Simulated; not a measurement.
# TiSi: how settings move the results

Aim, for TiSi: see how the mixing step moves the results, then test the length of the Broyden history.

Program: an electronic-structure code. Level of theory: DFT r2SCAN, scalar-relativistic, plane waves, PAW. These are calculated values, not measurements.

3 further runs of the same task are left out: 2 that didn't finish, 1 set aside as unsound or not needed. Runs told in other sessions of the task aren't counted.

### Step 1. Starting point

It takes space group Amm2 (No. 38, orthorhombic). Conventional cell: a = 3.799 Å, b = 3.613 Å, c = 4.279 Å, α = 90.00°, β = 90.00°, γ = 90.00°. Around Ti (site symmetry mm2) lie 8 Si at 2.62 to 2.90 Å and 4 Ti at 2.80 Å. Si (site symmetry mm2) has 8 Ti at 2.62 to 2.90 Å in its first shell of neighbours.

Coordinates:

```xyz
2
Lattice="3.7989 0.0000 0.0000 0.0000 1.8067 2.1395 0.0000 -1.8067 2.1395" Properties=species:S:1:pos:R:3 pbc="T T T"
Ti    0.0000    0.0000    0.1919
Si    1.8995    0.0000    2.3819
```

The structure comes from the Materials Project (structure only); it is used as listed.

### Step 2. The base input

input.yaml

```yaml
crystal:
  lattice:
    - [3.798949, 0.0, 0.0]
    - [0.0, 1.806697, 2.139481]
    - [0.0, -1.806697, 2.139481]
  atoms:
    - { symbol: Ti, position: [0.0, 0.044836, 0.044836] }
    - { symbol: Si, position: [0.5, 0.556664, 0.556664] }
basis:
  ecutwfc: 500
kpoints:
  mp_grid: { grid: [12, 16, 16] }
hamiltonian:
  xc: r2scan
scf:
  occupations: { method: gaussian, width: 0.1 }
output:
  forces: true
  stress: true
  eigenvalues: true
  populations: true
```

It was run beforehand and gave: -1572.2495 eV/atom at zero smearing, pressure -1.93 GPa, largest force 0.043 eV/Å, no gap on the mesh, in 7 SCF cycles and 50 s.

### Step 3. Mixing step set to 0.05

input.yaml, as its differences from that of step 2:

```diff
@@ -16,2 +16,6 @@
   occupations: { method: gaussian, width: 0.1 }
+  mixing: { beta: 0.05 }
+  max_iter: 120
+  lower_state_search: "off"
+  initial_density: { chi_scale: 0, normalization: atom }
 output:
@@ -20,2 +24 @@
   eigenvalues: true
-  populations: true
```

On the command line:

```console
dft run input.yaml --threads 1 --pin off --max-ram 2560MiB --backend cpu --events-out ev --progress --plain --runs-dir out
```

Output, shortened:

```text
Warning: RAYON_NUM_THREADS=1 ignored (pool sized by the plan → 1); use --threads N
[...]
Pseudopotentials: kind: paw
Pseudopotential: Ti, paw, valence charge 12, recommended cutoff 500 eV (meta_gga), Ti.paw
Pseudopotential: Si, paw, valence charge 4, recommended cutoff 500 eV (meta_gga), Si.paw
Functional definition: r2SCAN
[...]
Crystal: 2 atoms, lattice volume = 29.369 Å³
Basis set: ecut = 500 eV, 741 PW (Γ), exchange–correlation on 120×96×96 points (64 copies of the dense FFT grid, shifted against one another)
Bands: 12, of which v1, the nominal top of the filled ones, is band 8 counted from 1 (7 counted from 0)
Symmetry: 4 space group operations
Space group: Amm2 (ITA 38), of the structure as read, at distance tolerance 3.1e-5 Å
k-points: 511 of 3072 (time reversal used)
[...]
SCF iter   1: F=-3144.259189 eV  HF=-3144.518608 eV  |F-HF|=2.59e-1  |Δ(HF+E_count)|=         —  Δρ=5.00e-2  dr2=6.54e-1  dr2_τ=2.42e-2  ethr=3.10e-3  ⟨swp⟩=5.0  Hψ=34685  notcnv=0
[...]
SCF iter   8: F=-3144.502219 eV  HF=-3144.502219 eV  |F-HF|=1.21e-8  |Δ(HF+E_count)|=   1.57e-7  Δρ=1.14e-5  dr2=2.38e-8  dr2_τ=2.66e-9  ethr=6.25e-10  ⟨swp⟩=5.4  Hψ=28818  notcnv=0
[...]
SCF converged after 8 iterations
Free energy (F): -3144.502219 eV
[...]
E sigma→0 (E₀):  -3144.498916 eV
Entropy (-TS):   -0.006607 eV (-3.304 meV/atom)
Fermi energy:    13.328123 eV
[...]
--- Forces (eV/Å), atoms counted from 1 ---
  atom   1  Ti    -0.00000000     0.00000000     0.04323233
  atom   2  Si     0.00000000    -0.00000000    -0.04343874
[...]
--- Stress (GPa, compression-positive) ---
       -1.192536      -0.000000      -0.000000
       -0.000000      -1.224773       0.000000
       -0.000000       0.000000      -3.374494
  P = ⅓ Tr σ = -1.9306 GPa (-19.306 kbar)
--- Band table (eV; the first three rows and the last of 511) ---
  k-point 0: bands = ["-45.7461", "-21.1080", "-20.6826", "-20.5761", "0.9336", "10.8292", "11.4968", "12.1107", "15.0996", "15.9493", "16.4717", "18.7659"]
[...]
```

Run time: 74 s. Hardware: 1 thread of Intel Xeon Platinum 8259CL at 2.50GHz (Skylake/Cascade Lake), shared host; peak memory 0.65 GiB.

Read-out: -1572.2495 eV/atom at zero smearing, pressure -1.93 GPa, largest force 0.043 eV/Å and no gap on the mesh.

### Step 4. Mixing step set to 0.1

input.yaml, as its differences from that of step 3:

```diff
@@ -16,3 +16,3 @@
   occupations: { method: gaussian, width: 0.1 }
-  mixing: { beta: 0.05 }
+  mixing: { beta: 0.1 }
   max_iter: 120
```

On the command line:

```console
dft run input.yaml --threads 1 --pin off --max-ram 2560MiB --backend cpu --events-out ev --progress --plain --runs-dir out
```

Output, shortened:

```text
Warning: RAYON_NUM_THREADS=1 ignored (pool sized by the plan → 1); use --threads N
[...]
[... 4 set-up lines as earlier in the session ...]
[...]
Crystal: 2 atoms, lattice volume = 29.369 Å³
Basis set: ecut = 500 eV, 741 PW (Γ), exchange–correlation on 120×96×96 points (64 copies of the dense FFT grid, shifted against one another)
Bands: 12, of which v1, the nominal top of the filled ones, is band 8 counted from 1 (7 counted from 0)
[... 2 set-up lines as earlier in the session ...]
k-points: 511 of 3072 (time reversal used)
[...]
SCF iter   1: F=-3144.259189 eV  HF=-3144.518608 eV  |F-HF|=2.59e-1  |Δ(HF+E_count)|=         —  Δρ=5.00e-2  dr2=6.54e-1  dr2_τ=2.42e-2  ethr=3.10e-3  ⟨swp⟩=5.0  Hψ=34685  notcnv=0
[...]
SCF iter   8: F=-3144.502219 eV  HF=-3144.502219 eV  |F-HF|=1.48e-8  |Δ(HF+E_count)|=   1.31e-7  Δρ=7.79e-6  dr2=2.56e-8  dr2_τ=7.94e-10  ethr=6.25e-10  ⟨swp⟩=5.5  Hψ=27706  notcnv=0
[...]
SCF converged after 8 iterations
Free energy (F): -3144.502219 eV
[...]
E sigma→0 (E₀):  -3144.498916 eV
Entropy (-TS):   -0.006607 eV (-3.303 meV/atom)
Fermi energy:    13.328155 eV
[...]
--- Forces (eV/Å), atoms counted from 1 ---
  atom   1  Ti    -0.00000000     0.00000000     0.04336076
  atom   2  Si     0.00000000    -0.00000000    -0.04342523
[...]
--- Stress (GPa, compression-positive) ---
       -1.192455      -0.000000      -0.000000
       -0.000000      -1.224144       0.000000
       -0.000000       0.000000      -3.373589
  P = ⅓ Tr σ = -1.9301 GPa (-19.301 kbar)
--- Band table (eV; the first three rows and the last of 511) ---
  k-point 0: bands = ["-45.7461", "-21.1079", "-20.6825", "-20.5760", "0.9335", "10.8292", "11.4967", "12.1108", "15.0996", "15.9494", "16.4718", "18.7659"]
[...]
```

Run time: 76 s. Hardware: 1 thread of Intel Xeon Platinum 8259CL at 2.50GHz (Skylake/Cascade Lake), shared host; peak memory 0.65 GiB.

Read-out: -1572.2495 eV/atom at zero smearing, pressure -1.93 GPa, largest force 0.043 eV/Å and no gap on the mesh.

### Step 5. Mixing step set to 0.2

input.yaml, as its differences from that of step 4:

```diff
@@ -16,3 +16,3 @@
   occupations: { method: gaussian, width: 0.1 }
-  mixing: { beta: 0.1 }
+  mixing: { beta: 0.2 }
   max_iter: 120
```

On the command line:

```console
dft run input.yaml --threads 1 --pin off --max-ram 2560MiB --backend cpu --events-out ev --progress --plain --runs-dir out
```

Output, shortened:

```text
Warning: RAYON_NUM_THREADS=1 ignored (pool sized by the plan → 1); use --threads N
[...]
[... 4 set-up lines as earlier in the session ...]
[...]
Crystal: 2 atoms, lattice volume = 29.369 Å³
Basis set: ecut = 500 eV, 741 PW (Γ), exchange–correlation on 120×96×96 points (64 copies of the dense FFT grid, shifted against one another)
Bands: 12, of which v1, the nominal top of the filled ones, is band 8 counted from 1 (7 counted from 0)
[... 2 set-up lines as earlier in the session ...]
k-points: 511 of 3072 (time reversal used)
[...]
SCF iter   1: F=-3144.259189 eV  HF=-3144.518608 eV  |F-HF|=2.59e-1  |Δ(HF+E_count)|=         —  Δρ=5.00e-2  dr2=6.54e-1  dr2_τ=2.42e-2  ethr=3.10e-3  ⟨swp⟩=5.0  Hψ=34685  notcnv=0
[...]
SCF iter   8: F=-3144.502219 eV  HF=-3144.502219 eV  |F-HF|=4.40e-9  |Δ(HF+E_count)|=   2.52e-7  Δρ=5.71e-6  dr2=1.07e-8  dr2_τ=4.25e-10  ethr=6.25e-10  ⟨swp⟩=5.1  Hψ=27217  notcnv=0
[...]
SCF converged after 8 iterations
Free energy (F): -3144.502219 eV
[...]
E sigma→0 (E₀):  -3144.498916 eV
Entropy (-TS):   -0.006607 eV (-3.303 meV/atom)
Fermi energy:    13.328150 eV
[...]
--- Forces (eV/Å), atoms counted from 1 ---
  atom   1  Ti    -0.00000000     0.00000000     0.04338112
  atom   2  Si     0.00000000    -0.00000000    -0.04342388
[...]
--- Stress (GPa, compression-positive) ---
       -1.192349      -0.000000      -0.000000
       -0.000000      -1.224342       0.000000
       -0.000000       0.000000      -3.374062
  P = ⅓ Tr σ = -1.9303 GPa (-19.303 kbar)
--- Band table (eV; the first three rows and the last of 511) ---
  k-point 0: bands = ["-45.7461", "-21.1079", "-20.6825", "-20.5760", "0.9336", "10.8292", "11.4968", "12.1108", "15.0996", "15.9494", "16.4718", "18.7659"]
[...]
```

Wall time 74 s (1 thread of Intel Xeon Platinum 8259CL at 2.50GHz (Skylake/Cascade Lake), shared host); peak memory 0.65 GiB.

This run gives -1572.2495 eV/atom at zero smearing, pressure -1.93 GPa, largest force 0.043 eV/Å and no gap on the mesh.

### Step 6. Mixing step: 0.6

input.yaml, as its differences from that of step 5:

```diff
@@ -16,3 +16,3 @@
   occupations: { method: gaussian, width: 0.1 }
-  mixing: { beta: 0.2 }
+  mixing: { beta: 0.6 }
   max_iter: 120
```

On the command line:

```console
dft run input.yaml --threads 1 --pin off --max-ram 2560MiB --backend cpu --events-out ev --progress --plain --runs-dir out
```

Output, shortened:

```text
Warning: RAYON_NUM_THREADS=1 ignored (pool sized by the plan → 1); use --threads N
[...]
[... 4 set-up lines as earlier in the session ...]
[...]
Crystal: 2 atoms, lattice volume = 29.369 Å³
Basis set: ecut = 500 eV, 741 PW (Γ), exchange–correlation on 120×96×96 points (64 copies of the dense FFT grid, shifted against one another)
Bands: 12, of which v1, the nominal top of the filled ones, is band 8 counted from 1 (7 counted from 0)
[... 2 set-up lines as earlier in the session ...]
k-points: 511 of 3072 (time reversal used)
[...]
SCF iter   1: F=-3144.259189 eV  HF=-3144.518608 eV  |F-HF|=2.59e-1  |Δ(HF+E_count)|=         —  Δρ=5.00e-2  dr2=6.54e-1  dr2_τ=2.42e-2  ethr=3.10e-3  ⟨swp⟩=5.0  Hψ=34685  notcnv=0
[...]
SCF iter   7: F=-3144.502219 eV  HF=-3144.502219 eV  |F-HF|=1.92e-8  |Δ(HF+E_count)|=   1.06e-6  Δρ=1.56e-5  dr2=5.07e-8  dr2_τ=3.69e-9  ethr=6.25e-10  ⟨swp⟩=6.0  Hψ=29771  notcnv=0
[...]
SCF converged after 7 iterations
Free energy (F): -3144.502219 eV
[...]
E sigma→0 (E₀):  -3144.498916 eV
Entropy (-TS):   -0.006607 eV (-3.304 meV/atom)
Fermi energy:    13.328156 eV
[...]
--- Forces (eV/Å), atoms counted from 1 ---
  atom   1  Ti    -0.00000000     0.00000000     0.04358318
  atom   2  Si     0.00000000    -0.00000000    -0.04340589
[...]
--- Stress (GPa, compression-positive) ---
       -1.192101      -0.000000      -0.000000
       -0.000000      -1.225263       0.000000
       -0.000000       0.000000      -3.375354
  P = ⅓ Tr σ = -1.9309 GPa (-19.309 kbar)
--- Band table (eV; the first three rows and the last of 511) ---
  k-point 0: bands = ["-45.7460", "-21.1078", "-20.6824", "-20.5760", "0.9337", "10.8292", "11.4968", "12.1108", "15.0997", "15.9494", "16.4718", "18.7660"]
[...]
```

Wall time 68 s (1 thread of Intel Xeon Platinum 8259CL at 2.50GHz (Skylake/Cascade Lake), shared host); peak memory 0.65 GiB.

Result: -1572.2495 eV/atom at zero smearing, pressure -1.93 GPa, largest force 0.044 eV/Å and no gap on the mesh.

### Step 7. Mixing step set to 0.8

input.yaml, as its differences from that of step 6:

```diff
@@ -16,3 +16,3 @@
   occupations: { method: gaussian, width: 0.1 }
-  mixing: { beta: 0.6 }
+  mixing: { beta: 0.8 }
   max_iter: 120
```

On the command line:

```console
dft run input.yaml --threads 1 --pin off --max-ram 2560MiB --backend cpu --events-out ev --progress --plain --runs-dir out
```

Output, shortened:

```text
Warning: RAYON_NUM_THREADS=1 ignored (pool sized by the plan → 1); use --threads N
[...]
[... 4 set-up lines as earlier in the session ...]
[...]
Crystal: 2 atoms, lattice volume = 29.369 Å³
Basis set: ecut = 500 eV, 741 PW (Γ), exchange–correlation on 120×96×96 points (64 copies of the dense FFT grid, shifted against one another)
Bands: 12, of which v1, the nominal top of the filled ones, is band 8 counted from 1 (7 counted from 0)
[... 2 set-up lines as earlier in the session ...]
k-points: 511 of 3072 (time reversal used)
[...]
SCF iter   1: F=-3144.259189 eV  HF=-3144.518608 eV  |F-HF|=2.59e-1  |Δ(HF+E_count)|=         —  Δρ=5.00e-2  dr2=6.54e-1  dr2_τ=2.42e-2  ethr=3.10e-3  ⟨swp⟩=5.0  Hψ=34685  notcnv=0
[...]
SCF iter   8: F=-3144.502219 eV  HF=-3144.502219 eV  |F-HF|=6.52e-10  |Δ(HF+E_count)|=   1.86e-8  Δρ=5.57e-6  dr2=5.37e-9  dr2_τ=4.97e-10  ethr=6.25e-10  ⟨swp⟩=5.1  Hψ=26818  notcnv=0
[...]
SCF converged after 8 iterations
Free energy (F): -3144.502219 eV
[...]
E sigma→0 (E₀):  -3144.498916 eV
Entropy (-TS):   -0.006607 eV (-3.304 meV/atom)
Fermi energy:    13.328143 eV
[...]
--- Forces (eV/Å), atoms counted from 1 ---
  atom   1  Ti    -0.00000000     0.00000000     0.04341100
  atom   2  Si     0.00000000    -0.00000000    -0.04342139
[...]
--- Stress (GPa, compression-positive) ---
       -1.192390      -0.000000      -0.000000
       -0.000000      -1.224848       0.000000
       -0.000000       0.000000      -3.374672
  P = ⅓ Tr σ = -1.9306 GPa (-19.306 kbar)
--- Band table (eV; the first three rows and the last of 511) ---
  k-point 0: bands = ["-45.7461", "-21.1079", "-20.6825", "-20.5760", "0.9336", "10.8292", "11.4968", "12.1108", "15.0996", "15.9494", "16.4718", "18.7659"]
[...]
```

Run time: 80 s. Hardware: 1 thread of Intel Xeon Platinum 8259CL at 2.50GHz (Skylake/Cascade Lake), shared host; peak memory 0.65 GiB.

Read-out: -1572.2495 eV/atom at zero smearing, pressure -1.93 GPa, largest force 0.043 eV/Å and no gap on the mesh.

### Step 8. What the mixing step changes

Each run starts from the atoms' densities, without the program's better default start.

```
mixing step  converged  SCF cycles  energy above the lowest (meV/atom)  CPU time
       0.05        yes           8                                0.00      74 s
        0.1        yes           8                                0.00      76 s
        0.2        yes           8                                0.00      75 s
        0.6        yes           7                                0.00      69 s
        0.8        yes           8                                0.00      80 s
```

The times were taken beside other jobs on the same host; read them as orders of magnitude.

Residual dr2 (eV) at cycles 1, 3, 5 and 9:

```
mixing step        1        3        5     9
       0.05  6.5e-01  3.5e-01  7.0e-03  done
        0.1  6.5e-01  3.6e-02  1.4e-03  done
        0.2  6.5e-01  3.9e-02  1.7e-04  done
        0.6  6.5e-01  1.5e-01  7.0e-05  done
        0.8  6.5e-01  4.7e-01  9.6e-05  done
```

(Part 1 of 2 ends here.)
